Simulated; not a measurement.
Mn2Ge: the effect of functional

Mn2Ge:

```
Ge Mn
1.0
     0.00000    2.71263    2.71263
     2.71263    0.00000    2.71263
     2.71263    2.71263    0.00000
Ge Mn
1 2
Cartesian
  4.0689 4.0689 4.0689
  1.3563 1.3563 1.3563
  0.0000 0.0000 0.0000
```

The cell comes from a database or a generator and needn't be the stable form of this composition.

The cell isn't the ideal one: volume scaled by 0.98.

Alike in all runs:

```yaml
Program: an electronic-structure code
Task: single point
Potentials_or_basis: built-in PAW
k_mesh: 8 × 8 × 8
Occupations: fermi-dirac, width 0.05 eV
Spin: collinear spin, ferromagnetic start
Starting_moments: "[0.0, 4.0, 4.0] μB"
```

| functional | cutoff | pressure (GPa) |
| --- | --- | --- |
| r2SCAN | 500 eV (not typed: the program's choice for these potentials) | 21.8 |
| LDA | 420 eV (not typed: the program's choice for these potentials) | -6.1 |
| PBE | 420 eV (not typed: the program's choice for these potentials) | ? |
| PBEsol | 420 eV (not typed: the program's choice for these potentials) | 2.5 |

Task: What does the run with functional PBE give?

Result: Pressure 10.7 GPa.

Caveats: the starting moments weren't kept; the PAW data sets come from PBE, with cores solved anew for the run's functional, which leaves a small shift of forces and pressure (some runs); the magnetic or orbital state may not be the lowest (some runs).

Wall time of the runs with 3 atoms in the input: PBEsol single point, 12 s; LDA single point, 13 s; PBE single point, 16 s; r2SCAN single point, 30 s. They ran on one thread of Intel Xeon at 2.3 GHz. Launch command: `dft run input.yaml --threads 1 --pin off --max-ram 3584MiB --backend cpu --events-out ev --progress --plain --runs-dir out`. This isn't a like-for-like benchmark. The hosts were shared with other jobs. The program was a development build.
